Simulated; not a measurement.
**CrSi (triplet): wB97M-V, B2PLYP, RPA-PBE over vertical spin and charge gaps, def2-TZVPP**

How well do these functionals follow the top wave-function level for CrSi (triplet) over vertical spin and charge gaps?

The runs use an electronic-structure code, Gaussian basis; def2-TZVPP, all electrons in the functionals, frozen cores in the correlation of double hybrids and RPA.

The runs, in order: wB97M-V, B2PLYP, RPA-PBE, at charge 0, triplet; charge 0, singlet; charge 0, quintet; charge 1, doublet; charge 1, quartet.

17 further runs of the same task are left out: 11 for a known fault of the program, 6 set aside as unsound or not needed.

**1. The geometry**

The geometry is a PBE0/def2-TZVP stationary point (not a proven minimum).

2 atoms, charge 0, spin multiplicity 3.

Atoms are counted from 1 here; the program's logs count them from 0.

Bond lengths: Cr1–Si2 2.318 Å.

No dispersion term is added; wB97M-V holds VV10 nonlocal correlation.

The geometry shown and the zero of energy belong to the point charge 0, triplet. The yardstick, UCCSD(T), and other wave-function levels (R restricted, U unrestricted, valence and pair active spaces) come from earlier runs.

**2. wB97M-V, charge 0, triplet**

File in.yaml:

```yaml
crystal:
  periodic: [false, false, false]
  atoms:
    - {symbol: Cr, position_ang: [0.000000, 0.000000, 0.000000]}
    - {symbol: Si, position_ang: [0.000000, 0.000000, 2.318000]}
basis:
  gaussian: {orbitals: def2-TZVPP}
magnetization: {spin_polarized: true, initial_magnetization: 2}
hamiltonian: {xc: {name: wB97M-V}}
output: {orbitals: {seedname: orbitals}}
```

On the command line:

```sh
dft run in.yaml --threads 2 --pin off --events-out ev --progress --plain --max-ram 24576MiB --backend cuda --devices 0, --max-vram 18GiB
```

Standard output, shortened:

```text
Functional definition: wB97M-V
  name "wB97M-V"
  cite "Mardirossian & Head-Gordon, J. Chem. Phys. 144, 214110 (2016) doi:10.1063/1.4952647"
  cite "Becke, J. Chem. Phys. 107, 8554 (1997) doi:10.1063/1.475007"
  cite "Vydrov & Van Voorhis, J. Chem. Phys. 133, 244103 (2010) doi:10.1063/1.3521275"
  # Of w^i u^j: cxij and so on, Table III.
[...]
  gx(w, u) = 1 - cx + cx01*u + cx10*w
  gss(w, u) = css00 + css04*u^4 + css10*w + css20*w^2 + css43*w^4*u^3
  gos(w, u) = cos00 + cos10*w + (cos20 + cos21*u)*w^2 + (cos60 + cos61*u)*w^6
[...]
      + integral(e_c_pw_mod_opposite_spin*gos(b97_w_opposite, b97_u_opposite)) + vv10(b, c)
751 factors; their error is unknown
125 factors; integrals over basis functions are off by at most 1.6e-4 eV
[...]
mean field -36293.27895142 eV, -1333.7534009965 hartree, gradient 2.2e-5 eV, S^2 4.568811; 13 other end points of the search recorded, 0 dependent functions left out
reference -36293.27898806 eV, -1333.7534023432 hartree; 20, 18 occupied and 86, 88 virtual orbitals, 751 factors
Total energy: -36293.27898806 eV, -1333.7534023432 hartree
```

It took 27 s on 1 × H100 (card shared with other runs) with 2 threads of AMD EPYC 7R13, shared host; peak host memory 0.91 GiB.

From the report: ⟨S²⟩ of the determinant 4.569 (pure triplet: 2.00). The determinant is far from a pure spin state, so its energy mixes those of several spin states (harmless only where they are near-degenerate, as at dissociation).

**3. wB97M-V, charge 0, singlet**

Changes to in.yaml since step 2:

```diff
@@ -7,3 +7,3 @@
   gaussian: {orbitals: def2-TZVPP}
-magnetization: {spin_polarized: true, initial_magnetization: 2}
+magnetization: {spin_polarized: true, initial_magnetization: 0}
 hamiltonian: {xc: {name: wB97M-V}}
```

On the command line:

```sh
dft run in.yaml --threads 1 --pin off --events-out ev --progress --plain --max-ram 4096MiB --backend cpu
```

Standard output, shortened:

```text
Functional definition: wB97M-V
  name "wB97M-V"
  cite "Mardirossian & Head-Gordon, J. Chem. Phys. 144, 214110 (2016) doi:10.1063/1.4952647"
  cite "Becke, J. Chem. Phys. 107, 8554 (1997) doi:10.1063/1.475007"
  cite "Vydrov & Van Voorhis, J. Chem. Phys. 133, 244103 (2010) doi:10.1063/1.3521275"
  # Of w^i u^j: cxij and so on, Table III.
[...]
  gx(w, u) = 1 - cx + cx01*u + cx10*w
  gss(w, u) = css00 + css04*u^4 + css10*w + css20*w^2 + css43*w^4*u^3
  gos(w, u) = cos00 + cos10*w + (cos20 + cos21*u)*w^2 + (cos60 + cos61*u)*w^6
[...]
      + integral(e_c_pw_mod_opposite_spin*gos(b97_w_opposite, b97_u_opposite)) + vv10(b, c)
751 factors; their error is unknown
125 factors; integrals over basis functions are off by at most 1.6e-4 eV
[...]
mean field -36291.88093387 eV, -1333.7020247991 hartree, gradient 2.7e-6 eV, S^2 3.625676; 17 other end points of the search recorded, 0 dependent functions left out
reference -36291.88096823 eV, -1333.7020260621 hartree; 19, 19 occupied and 87, 87 virtual orbitals, 751 factors
Total energy: -36291.88096823 eV, -1333.7020260621 hartree
```

It took 6.9 min on 1 thread of AMD EPYC 7R13, shared host; peak memory 0.51 GiB.

From the report: ⟨S²⟩ of the determinant 3.626 (pure singlet: 0.00). The determinant is far from a pure spin state, so its energy mixes those of several spin states (harmless only where they are near-degenerate, as at dissociation).

From charge 0, triplet: +32.2 kcal/mol.

**4. wB97M-V, charge 0, quintet**

Changes to in.yaml since step 3:

```diff
@@ -7,3 +7,3 @@
   gaussian: {orbitals: def2-TZVPP}
-magnetization: {spin_polarized: true, initial_magnetization: 0}
+magnetization: {spin_polarized: true, initial_magnetization: 4}
 hamiltonian: {xc: {name: wB97M-V}}
```

On the command line:

```sh
dft run in.yaml --threads 2 --pin off --events-out ev --progress --plain --max-ram 24576MiB --backend cuda --devices 0, --max-vram 18GiB
```

Standard output, shortened:

```text
Functional definition: wB97M-V
  name "wB97M-V"
  cite "Mardirossian & Head-Gordon, J. Chem. Phys. 144, 214110 (2016) doi:10.1063/1.4952647"
  cite "Becke, J. Chem. Phys. 107, 8554 (1997) doi:10.1063/1.475007"
  cite "Vydrov & Van Voorhis, J. Chem. Phys. 133, 244103 (2010) doi:10.1063/1.3521275"
  # Of w^i u^j: cxij and so on, Table III.
[...]
  gx(w, u) = 1 - cx + cx01*u + cx10*w
  gss(w, u) = css00 + css04*u^4 + css10*w + css20*w^2 + css43*w^4*u^3
  gos(w, u) = cos00 + cos10*w + (cos20 + cos21*u)*w^2 + (cos60 + cos61*u)*w^6
[...]
      + integral(e_c_pw_mod_opposite_spin*gos(b97_w_opposite, b97_u_opposite)) + vv10(b, c)
751 factors; their error is unknown
125 factors; integrals over basis functions are off by at most 1.6e-4 eV
[...]
mean field -36293.52423660 eV, -1333.7624150608 hartree, gradient 1.3e-5 eV, S^2 6.823097; 17 other end points of the search recorded, 0 dependent functions left out
reference -36293.52427295 eV, -1333.7624163966 hartree; 21, 17 occupied and 85, 89 virtual orbitals, 751 factors
Total energy: -36293.52427295 eV, -1333.7624163966 hartree
```

Wall time 53 s (1 × H100 (card shared with other runs) with 2 threads of AMD EPYC 7R13, shared host); peak host memory 0.91 GiB.

From the report: ⟨S²⟩ of the determinant 6.823 (pure quintet: 6.00). The determinant is far from a pure spin state, so its energy mixes those of several spin states (harmless only where they are near-degenerate, as at dissociation).

From charge 0, triplet: -5.7 kcal/mol.

**5. wB97M-V, charge 1, doublet**

File in.yaml:

```yaml
crystal:
  periodic: [false, false, false]
  atoms:
    - {symbol: Cr, position_ang: [0.000000, 0.000000, 0.000000]}
    - {symbol: Si, position_ang: [0.000000, 0.000000, 2.318000]}
basis:
  gaussian: {orbitals: def2-TZVPP}
total_charge: 1
magnetization: {spin_polarized: true, initial_magnetization: 1}
hamiltonian: {xc: {name: wB97M-V}}
output: {forces: true, orbitals: {seedname: orbitals}}
```

Launched as before.

Standard output, shortened:

```text
Functional definition: wB97M-V
  name "wB97M-V"
  cite "Mardirossian & Head-Gordon, J. Chem. Phys. 144, 214110 (2016) doi:10.1063/1.4952647"
  cite "Becke, J. Chem. Phys. 107, 8554 (1997) doi:10.1063/1.475007"
  cite "Vydrov & Van Voorhis, J. Chem. Phys. 133, 244103 (2010) doi:10.1063/1.3521275"
  # Of w^i u^j: cxij and so on, Table III.
[...]
  gx(w, u) = 1 - cx + cx01*u + cx10*w
  gss(w, u) = css00 + css04*u^4 + css10*w + css20*w^2 + css43*w^4*u^3
  gos(w, u) = cos00 + cos10*w + (cos20 + cos21*u)*w^2 + (cos60 + cos61*u)*w^6
[...]
      + integral(e_c_pw_mod_opposite_spin*gos(b97_w_opposite, b97_u_opposite)) + vv10(b, c)
751 factors; their error is unknown
125 factors; integrals over basis functions are off by at most 1.6e-4 eV
[...]
mean field -36285.44195473 eV, -1333.4653966806 hartree, gradient 6.6e-6 eV, S^2 3.371294; 14 other end points of the search recorded, 0 dependent functions left out
[...]
reference -36285.44199392 eV, -1333.4653981205 hartree; 19, 18 occupied and 87, 88 virtual orbitals, 751 factors
Total energy: -36285.44199392 eV, -1333.4653981205 hartree
Atom 0 at     0.000000     0.000000     0.000000 Å, force    -0.000000     0.000000     0.081862 eV/Å
Atom 1 at     0.000000     0.000000     2.318000 Å, force     0.000000    -0.000000    -0.081862 eV/Å
Dipole moment:    -0.000000     0.000000    -0.589488 e Å
```

Run time: 2.7 min. Hardware: 1 × H100 (card shared with other runs) with 2 threads of AMD EPYC 7R13, shared host; peak host memory 0.9 GiB.

From the report: ⟨S²⟩ of the determinant 3.371 (pure doublet: 0.75). The determinant is far from a pure spin state, so its energy mixes those of several spin states (harmless only where they are near-degenerate, as at dissociation).

From charge 0, triplet: +180.7 kcal/mol.

**6. wB97M-V, charge 1, quartet**

Changes to in.yaml since step 5:

```diff
@@ -8,4 +8,4 @@
 total_charge: 1
-magnetization: {spin_polarized: true, initial_magnetization: 1}
+magnetization: {spin_polarized: true, initial_magnetization: 3}
 hamiltonian: {xc: {name: wB97M-V}}
-output: {forces: true, orbitals: {seedname: orbitals}}
+output: {orbitals: {seedname: orbitals}}
```

Launched as before.

Standard output, shortened:

```text
Functional definition: wB97M-V
  name "wB97M-V"
  cite "Mardirossian & Head-Gordon, J. Chem. Phys. 144, 214110 (2016) doi:10.1063/1.4952647"
  cite "Becke, J. Chem. Phys. 107, 8554 (1997) doi:10.1063/1.475007"
  cite "Vydrov & Van Voorhis, J. Chem. Phys. 133, 244103 (2010) doi:10.1063/1.3521275"
  # Of w^i u^j: cxij and so on, Table III.
[...]
  gx(w, u) = 1 - cx + cx01*u + cx10*w
  gss(w, u) = css00 + css04*u^4 + css10*w + css20*w^2 + css43*w^4*u^3
  gos(w, u) = cos00 + cos10*w + (cos20 + cos21*u)*w^2 + (cos60 + cos61*u)*w^6
[...]
      + integral(e_c_pw_mod_opposite_spin*gos(b97_w_opposite, b97_u_opposite)) + vv10(b, c)
751 factors; their error is unknown
125 factors; integrals over basis functions are off by at most 1.6e-4 eV
[...]
mean field -36286.68532151 eV, -1333.5110895667 hartree, gradient 1.9e-5 eV, S^2 5.357150; 16 other end points of the search recorded, 0 dependent functions left out
reference -36286.68536489 eV, -1333.5110911609 hartree; 20, 17 occupied and 86, 89 virtual orbitals, 751 factors
Total energy: -36286.68536489 eV, -1333.5110911609 hartree
```

Wall time 89 s (1 × H100 (card shared with other runs) with 2 threads of AMD EPYC 7R13, shared host); peak host memory 0.91 GiB.

From the report: ⟨S²⟩ of the determinant 5.357 (pure quartet: 3.75). The determinant is far from a pure spin state, so its energy mixes those of several spin states (harmless only where they are near-degenerate, as at dissociation).

From charge 0, triplet: +152.1 kcal/mol.

**7. B2PLYP, charge 0, triplet**

File in.yaml:

```yaml
crystal:
  periodic: [false, false, false]
  atoms:
    - {symbol: Cr, position_ang: [0.000000, 0.000000, 0.000000]}
    - {symbol: Si, position_ang: [0.000000, 0.000000, 2.318000]}
basis:
  gaussian: {orbitals: def2-TZVPP}
magnetization: {spin_polarized: true, initial_magnetization: 2}
hamiltonian: {xc: {name: B2PLYP}}
correlation: {electrons: outside_noble_gas}
```

The command is unchanged.

Standard output, shortened:

```text
Functional definition: B2PLYP
  name "B2PLYP"
  cite "Grimme, J. Chem. Phys. 124, 034108 (2006) doi:10.1063/1.2148954"
  cite "Becke, Phys. Rev. A 38, 3098 (1988) doi:10.1103/PhysRevA.38.3098"
  cite "Lee, Yang & Parr, Phys. Rev. B 37, 785 (1988) doi:10.1103/PhysRevB.37.785"
[...]
704 factors; integrals over basis functions are off by at most 1.3e-3 eV
[...]
mean field -36283.14835082 eV, -1333.3811082913 hartree, gradient 7.2e-6 eV, S^2 4.727371; 13 other end points of the search recorded, 0 dependent functions left out
14 core orbitals not correlated: weight in the atoms' cores, before any rotation towards them, 1.000 or more for the frozen orbitals, at most 0.000 for the correlated occupied ones
reference -36283.14846240 eV, -1333.3811123919 hartree; 6, 4 occupied and 86, 88 virtual orbitals, 704 factors
second order -6.66252309 eV of doubles, -0.00000000 eV of singles
Total energy: -36284.94734364 eV, -1333.4472200580 hartree
```

Wall time 17 s (1 × H100 (card shared with other runs) with 2 threads of AMD EPYC 7R13, shared host); peak host memory 0.78 GiB.

From the report: ⟨S²⟩ of the determinant 4.727 (pure triplet: 2.00). The determinant is far from a pure spin state, so its energy mixes those of several spin states (harmless only where they are near-degenerate, as at dissociation).

**8. B2PLYP, charge 0, singlet**

Changes to in.yaml since step 7:

```diff
@@ -7,3 +7,3 @@
   gaussian: {orbitals: def2-TZVPP}
-magnetization: {spin_polarized: true, initial_magnetization: 2}
+magnetization: {spin_polarized: true, initial_magnetization: 0}
 hamiltonian: {xc: {name: B2PLYP}}
```

On the command line:

```sh
dft run in.yaml --threads 1 --pin off --events-out ev --progress --plain --max-ram 4096MiB --backend cpu
```

Standard output, shortened:

```text
Functional definition: B2PLYP
  name "B2PLYP"
  cite "Grimme, J. Chem. Phys. 124, 034108 (2006) doi:10.1063/1.2148954"
  cite "Becke, Phys. Rev. A 38, 3098 (1988) doi:10.1103/PhysRevA.38.3098"
  cite "Lee, Yang & Parr, Phys. Rev. B 37, 785 (1988) doi:10.1103/PhysRevB.37.785"
[...]
704 factors; integrals over basis functions are off by at most 1.3e-3 eV
[...]
mean field -36281.69120361 eV, -1333.3275591190 hartree, gradient 3.2e-9 eV, S^2 3.796559; 17 other end points of the search recorded, 0 dependent functions left out
14 core orbitals not correlated: weight in the atoms' cores, before any rotation towards them, 0.999 or more for the frozen orbitals, at most 0.000 for the correlated occupied ones
reference -36281.69131313 eV, -1333.3275631438 hartree; 5, 5 occupied and 87, 87 virtual orbitals, 704 factors
second order -6.86381455 eV of doubles, -0.00000000 eV of singles
Total energy: -36283.54454306 eV, -1333.3956680875 hartree
```

Run time: 2 min. Hardware: 1 thread of AMD EPYC 7R13, shared host; peak memory 0.34 GiB.

From the report: ⟨S²⟩ of the determinant 3.797 (pure singlet: 0.00). The determinant is far from a pure spin state, so its energy mixes those of several spin states (harmless only where they are near-degenerate, as at dissociation).

From charge 0, triplet: +32.3 kcal/mol.

**9. B2PLYP, charge 0, quintet**

Changes to in.yaml since step 8:

```diff
@@ -7,3 +7,3 @@
   gaussian: {orbitals: def2-TZVPP}
-magnetization: {spin_polarized: true, initial_magnetization: 0}
+magnetization: {spin_polarized: true, initial_magnetization: 4}
 hamiltonian: {xc: {name: B2PLYP}}
```

On the command line:

```sh
dft run in.yaml --threads 2 --pin off --events-out ev --progress --plain --max-ram 24576MiB --backend cuda --devices 0, --max-vram 18GiB
```

Standard output, shortened:

```text
Functional definition: B2PLYP
  name "B2PLYP"
  cite "Grimme, J. Chem. Phys. 124, 034108 (2006) doi:10.1063/1.2148954"
  cite "Becke, Phys. Rev. A 38, 3098 (1988) doi:10.1103/PhysRevA.38.3098"
  cite "Lee, Yang & Parr, Phys. Rev. B 37, 785 (1988) doi:10.1103/PhysRevB.37.785"
[...]
704 factors; integrals over basis functions are off by at most 1.3e-3 eV
[...]
mean field -36283.37429689 eV, -1333.3894116562 hartree, gradient 2.5e-6 eV, S^2 7.519168; 16 other end points of the search recorded, 0 dependent functions left out
14 core orbitals not correlated: weight in the atoms' cores, before any rotation towards them, 1.000 or more for the frozen orbitals, at most 0.000 for the correlated occupied ones
reference -36283.37440768 eV, -1333.3894157279 hartree; 7, 3 occupied and 85, 89 virtual orbitals, 704 factors
second order -6.65734658 eV of doubles, -0.00000000 eV of singles
Total energy: -36285.17189126 eV, -1333.4554720310 hartree
```

It took 29 s on 1 × H100 (card shared with other runs) with 2 threads of AMD EPYC 7R13, shared host; peak host memory 0.78 GiB.

From the report: ⟨S²⟩ of the determinant 7.519 (pure quintet: 6.00). The determinant is far from a pure spin state, so its energy mixes those of several spin states (harmless only where they are near-degenerate, as at dissociation).

From charge 0, triplet: -5.2 kcal/mol.

**10. B2PLYP, charge 1, doublet**

Changes to in.yaml since step 9:

```diff
@@ -7,3 +7,4 @@
   gaussian: {orbitals: def2-TZVPP}
-magnetization: {spin_polarized: true, initial_magnetization: 4}
+total_charge: 1
+magnetization: {spin_polarized: true, initial_magnetization: 1}
 hamiltonian: {xc: {name: B2PLYP}}
```

Same command.

Standard output, shortened:

```text
Functional definition: B2PLYP
  name "B2PLYP"
  cite "Grimme, J. Chem. Phys. 124, 034108 (2006) doi:10.1063/1.2148954"
  cite "Becke, Phys. Rev. A 38, 3098 (1988) doi:10.1103/PhysRevA.38.3098"
  cite "Lee, Yang & Parr, Phys. Rev. B 37, 785 (1988) doi:10.1103/PhysRevB.37.785"
[...]
704 factors; integrals over basis functions are off by at most 1.3e-3 eV
[...]
mean field -36275.52345338 eV, -1333.1008984786 hartree, gradient 1.3e-6 eV, S^2 3.533480; 17 other end points of the search recorded, 0 dependent functions left out
14 core orbitals not correlated: weight in the atoms' cores, before any rotation towards them, 1.000 or more for the frozen orbitals, at most 0.000 for the correlated occupied ones
reference -36275.52357623 eV, -1333.1009029933 hartree; 5, 4 occupied and 87, 88 virtual orbitals, 704 factors
second order -6.37007981 eV of doubles, -0.00000000 eV of singles
Total energy: -36277.24349778 eV, -1333.1641089445 hartree
```

Run time: 92 s. Hardware: 1 × H100 (card shared with other runs) with 2 threads of AMD EPYC 7R13, shared host; peak host memory 0.78 GiB.

From the report: ⟨S²⟩ of the determinant 3.533 (pure doublet: 0.75). The determinant is far from a pure spin state, so its energy mixes those of several spin states (harmless only where they are near-degenerate, as at dissociation).

From charge 0, triplet: +177.7 kcal/mol.

**11. B2PLYP, charge 1, quartet**

Changes to in.yaml since step 10:

```diff
@@ -8,3 +8,3 @@
 total_charge: 1
-magnetization: {spin_polarized: true, initial_magnetization: 1}
+magnetization: {spin_polarized: true, initial_magnetization: 3}
 hamiltonian: {xc: {name: B2PLYP}}
```

Launched as before.

Standard output, shortened:

```text
Functional definition: B2PLYP
  name "B2PLYP"
  cite "Grimme, J. Chem. Phys. 124, 034108 (2006) doi:10.1063/1.2148954"
  cite "Becke, Phys. Rev. A 38, 3098 (1988) doi:10.1103/PhysRevA.38.3098"
  cite "Lee, Yang & Parr, Phys. Rev. B 37, 785 (1988) doi:10.1103/PhysRevB.37.785"
[...]
704 factors; integrals over basis functions are off by at most 1.3e-3 eV
[...]
mean field -36276.75229332 eV, -1333.1460575138 hartree, gradient 4.6e-6 eV, S^2 5.510638; 14 other end points of the search recorded, 0 dependent functions left out
14 core orbitals not correlated: weight in the atoms' cores, before any rotation towards them, 1.000 or more for the frozen orbitals, at most 0.000 for the correlated occupied ones
reference -36276.75241846 eV, -1333.1460621123 hartree; 6, 3 occupied and 86, 89 virtual orbitals, 704 factors
second order -5.83104820 eV of doubles, -0.00000000 eV of singles
Total energy: -36278.32680147 eV, -1333.2039196209 hartree
```

It took 61 s on 1 × H100 (card shared with other runs) with 2 threads of AMD EPYC 7R13, shared host; peak host memory 0.79 GiB.

From the report: ⟨S²⟩ of the determinant 5.511 (pure quartet: 3.75). The determinant is far from a pure spin state, so its energy mixes those of several spin states (harmless only where they are near-degenerate, as at dissociation).

From charge 0, triplet: +152.7 kcal/mol.

**12. RPA-PBE, charge 0, triplet**

File in.yaml:

```yaml
crystal:
  periodic: [false, false, false]
  atoms:
    - {symbol: Cr, position_ang: [0.000000, 0.000000, 0.000000]}
    - {symbol: Si, position_ang: [0.000000, 0.000000, 2.318000]}
basis:
  gaussian: {orbitals: def2-TZVPP}
magnetization: {spin_polarized: true, initial_magnetization: 2}
hamiltonian: {xc: {name: PBE}}
correlation: {method: rpa, electrons: outside_noble_gas}
```

Same command.

Standard output, shortened:

```text
Functional definition: PBE
  name "PBE"
  cite "Perdew, Burke & Ernzerhof, Phys. Rev. Lett. 77, 3865 (1996) doi:10.1103/PhysRevLett.77.3865"
  parent pbe
[...]
704 factors; integrals over basis functions are off by at most 1.3e-3 eV
[...]
mean field -36285.62377196 eV, -1333.4720783403 hartree, gradient 2.7e-6 eV, S^2 3.938705; 20 other end points of the search recorded, 0 dependent functions left out
14 core orbitals not correlated: weight in the atoms' cores, before any rotation towards them, 1.000 or more for the frozen orbitals, at most 0.000 for the correlated occupied ones
reference -36247.71994209 eV, -1332.0791382847 hartree; 6, 4 occupied and 86, 88 virtual orbitals, 704 factors
Total energy: -36259.85717884 eV, -1332.5251735083 hartree
```

Run time: 13 s. Hardware: 1 × H100 (card shared with other runs) with 2 threads of AMD EPYC 7R13, shared host; peak host memory 0.87 GiB.

From the report: ⟨S²⟩ of the determinant 3.939 (pure triplet: 2.00). The determinant is far from a pure spin state, so its energy mixes those of several spin states (harmless only where they are near-degenerate, as at dissociation).

(Part 1 of 2 ends here.)
